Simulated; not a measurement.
# Ti: two normal modes frozen in, part 4 of 4

How does the energy of Ti (P6/mmm, No. 191; 3 atoms in the cell) change over two coordinates at once? A grid of runs gives the map.

DFT LDA, scalar-relativistic, plane waves, PAW. The steps go on from the part before.

### 17 Variant: dispersion d3bj, ecutwfc left out

input.yaml

```yaml
crystal:
  lattice:
    - [4.4510581778, 0.0, 0.0]
    - [-2.2255290889, 3.8547294557, 0.0]
    - [0.0, 0.0, 2.770439276]
  atoms:
    - { symbol: Ti, position: [-0.0294986034, 0.0, 0.0] }
    - { symbol: Ti, position: [0.348082635, 0.6666666667, 0.4484919228] }
    - { symbol: Ti, position: [0.6814159684, 0.3333333333, 0.5515080772] }
kpoints:
  mp_grid: { grid: [12, 12, 14] }
hamiltonian:
  xc: lda
  pseudopotentials: { kind: paw, paw: { folder: soft_1 } }
  dispersion: d3bj
scf:
  occupations: { method: gaussian, width: 0.15 }
output:
  forces: true
  eigenvalues: true
  stress: true
```

The run is started by

```console
> dft run input.yaml --threads 2 --pin off --max-ram 4096MiB --backend cpu --events-out ev --progress --plain --runs-dir out
```

What it wrote, shortened:

```text
Warning: <dir> the record states the generating functional pbe (its physics header spells it `PBE`), which answers neither for hamiltonian.xc's functional nor for the lda family's — results may be inconsistent (PPs are generated against a specific XC)
Warning: the engine holds no damping parameters fitted to this dispersion correction and functional, so the run takes those fitted to pbe (hamiltonian.dispersion, under Limitations)
Warning: RAYON_NUM_THREADS=2 ignored (pool sized by the plan → 2); use --threads N
[...]
Pseudopotentials: kind: paw
Pseudopotential: Ti, paw, valence charge 12, recommended cutoff 420 eV (normal), <dir>
Functional definition: SPW92
[...]
SCF converged after 8 iterations
Free energy (F): -7352.859432 eV
[...]
E sigma→0 (E₀):  -7352.841922 eV
Entropy (-TS):   -0.035021 eV (-11.674 meV/atom)
Fermi energy:    14.285758 eV
[...]
--- Forces (eV/Å), atoms counted from 1 ---
  atom   1  Ti     0.79991606     0.00000000     0.00000000
  atom   2  Ti    -0.39994564    -0.13917578     0.45317037
  atom   3  Ti    -0.39994564     0.13917578    -0.45317037
[...]
--- Stress (GPa, compression-positive) ---
       -5.427054       0.000000       0.000000
        0.000000      -6.185801      -0.094442
        0.000000      -0.094442      -5.719996
  P = ⅓ Tr σ = -5.7776 GPa (-57.776 kbar)
--- Band table (eV; the first three rows and the last of 554) ---
[... band rows left out ...]
[...]
```

It took 53 s on 2 threads of Arm Neoverse N1, shared host; peak memory 0.77 GiB.

```csv
run,ending,energy change,pressure (GPa),gap (eV),force (eV/Å),cycles,time
step 16,converged,0,1.2,0.00,0.80,8,69 s
variant,converged,-661.1 meV/atom (offset of the dispersion model),-5.8,0.00,0.80,8,53 s
```

Changing the dispersion term and cutoff moves the energy by -661.1 meV/atom, and the pressure goes from 1.2 to -5.8 GPa.

### 18 The run at (0.000 Å, −0.131 Å)

input.yaml

```yaml
crystal:
  lattice:
    - [4.4510581778, 0.0, 0.0]
    - [-2.2255290889, 3.8547294557, 0.0]
    - [0.0, 0.0, 2.770439276]
  atoms:
    - { symbol: Ti, position: [-0.0294986034, 0.0, 0.0] }
    - { symbol: Ti, position: [0.348082635, 0.6666666667, 0.5] }
    - { symbol: Ti, position: [0.6814159684, 0.3333333333, 0.5] }
basis:
  ecutwfc: 520.0
kpoints:
  mp_grid: { grid: [12, 12, 14] }
hamiltonian:
  xc: lda
  pseudopotentials: { kind: paw, paw: { folder: soft_1 } }
scf:
  occupations: { method: gaussian, width: 0.15 }
output:
  forces: true
  stress: true
  eigenvalues: true
```

The run is started by

```console
> dft run input.yaml --threads 2 --pin off --max-ram 4096MiB --backend cpu --events-out ev --progress --plain --runs-dir out
```

What it wrote, shortened:

```text
[...]
SCF converged after 8 iterations
Free energy (F): -7350.938215 eV
[...]
E sigma→0 (E₀):  -7350.922953 eV
Entropy (-TS):   -0.030525 eV (-10.175 meV/atom)
Fermi energy:    14.328591 eV
[...]
--- Forces (eV/Å), atoms counted from 1 ---
  atom   1  Ti     0.88790802     0.00000000     0.00000000
  atom   2  Ti    -0.44396992    -0.14622785     0.00000000
  atom   3  Ti    -0.44396992     0.14622785     0.00000000
[...]
--- Stress (GPa, compression-positive) ---
        2.178676       0.000000       0.000000
        0.000000       1.261563       0.000000
        0.000000       0.000000       0.078203
  P = ⅓ Tr σ = 1.1728 GPa (11.728 kbar)
--- Band table (eV; the first three rows and the last of 344) ---
[... band rows left out ...]
[...]
```

It took 43 s on 2 threads of Arm Neoverse N1, shared host; peak memory 0.69 GiB.

That is 78 meV from the zero.

### 19 The map

16 points were computed, 33 more follow by symmetry. Energies in meV, from the relaxed high-symmetry cell:

| amplitude of mode 5 (171 cm⁻¹), largest displacement (Å) ↓, amplitude of mode 4 (136 cm⁻¹), largest displacement (Å) → | −0.214 | −0.143 | −0.071 | 0.000 | 0.071 | 0.143 | 0.214 |
| --- | --- | --- | --- | --- | --- | --- | --- |
| 0.197 | 316 | 249 | 210 | 198 | 210 | 249 | 316 |
| 0.131 | 220 | 140 | 93 | 78 | 93 | 140 | 220 |
| 0.066 | 172 | 86 | 34 | 17 | 34 | 86 | 172 |
| 0.000 | 158 | 70 | 17 | 0 | 17 | 70 | 158 |
| −0.066 | 172 | 86 | 34 | 17 | 34 | 86 | 172 |
| −0.131 | 220 | 140 | 93 | 78 | 93 | 140 | 220 |
| −0.197 | 316 | 249 | 210 | 198 | 210 | 249 | 316 |

On the same grid, largest force on an atom (eV/Å):

```
amplitude of mode 5 (171 cm⁻¹), largest displacement (Å) ↓, amplitude of mode 4 (136 cm⁻¹), largest displacement (Å) →  −0.214  −0.143  −0.071  0.000  0.071  0.143  0.214
                                                                                                                 0.197    1.27    1.43    1.53   1.56   1.53   1.43   1.27
                                                                                                                 0.131    0.74    0.80    0.87   0.89   0.87   0.80   0.74
                                                                                                                 0.066    0.70    0.52    0.36   0.37   0.36   0.52   0.70
                                                                                                                 0.000    0.70    0.51    0.24   0.00   0.24   0.51   0.70
                                                                                                                −0.066    0.70    0.52    0.36   0.37   0.36   0.52   0.70
                                                                                                                −0.131    0.74    0.80    0.87   0.89   0.87   0.80   0.74
                                                                                                                −0.197    1.27    1.43    1.53   1.56   1.53   1.43   1.27
```

### 20 Results

This closing draws on all 4 parts. Changes of volume or cell count from the first structure of part 1.

| quantity | value |
| --- | --- |
| relaxed cell | a = 4.451 Å, b = 4.451 Å, c = 2.770 Å, α = 90.00°, β = 90.00°, γ = 120.00° |
| space group (0.01 Å) | P6/mmm (No. 191) |
| volume | 15.84 Å³/atom |
| lowest point | (0.000 Å, 0.000 Å), 0 meV |
| highest computed point | (−0.214 Å, −0.197 Å), 316 meV above the lowest |
| modes | 9 from 0 to 224 cm⁻¹ |
| largest force on an atom (eV/Å) | 0.00 at (0.000 Å, 0.000 Å) to 1.56 at (0.000 Å, −0.197 Å); 0.00 at the lowest point |
| time for all points | 15 min on 2 threads, shared host |
| step 8, run with mp_grid.grid [15, 15, 18], dr2_threshold 0.0001, ecutwfc left out (against step 7) | converged, 6 SCF cycles |
| step 11, run with mp_grid.grid [10, 10, 11], mp_grid.shift [0.5, 0.5, 0.5] (against step 10) | -0.3 meV/atom |
| step 17, run with dispersion d3bj, ecutwfc left out (against step 16) | -661.1 meV/atom; the pressure goes from 1.2 to -5.8 GPa |

**Reading.** The relaxed volume is 6.9 % smaller than at the start. The cell is stable against its own zone-centre modes, which says nothing of other wave vectors. The lowest computed point is at (0.000 Å, 0.000 Å), which is the relaxed high-symmetry cell itself. The highest computed point, (−0.214 Å, −0.197 Å), lies 316 meV above the lowest. Round the minimum the two coordinates are nearly uncoupled.
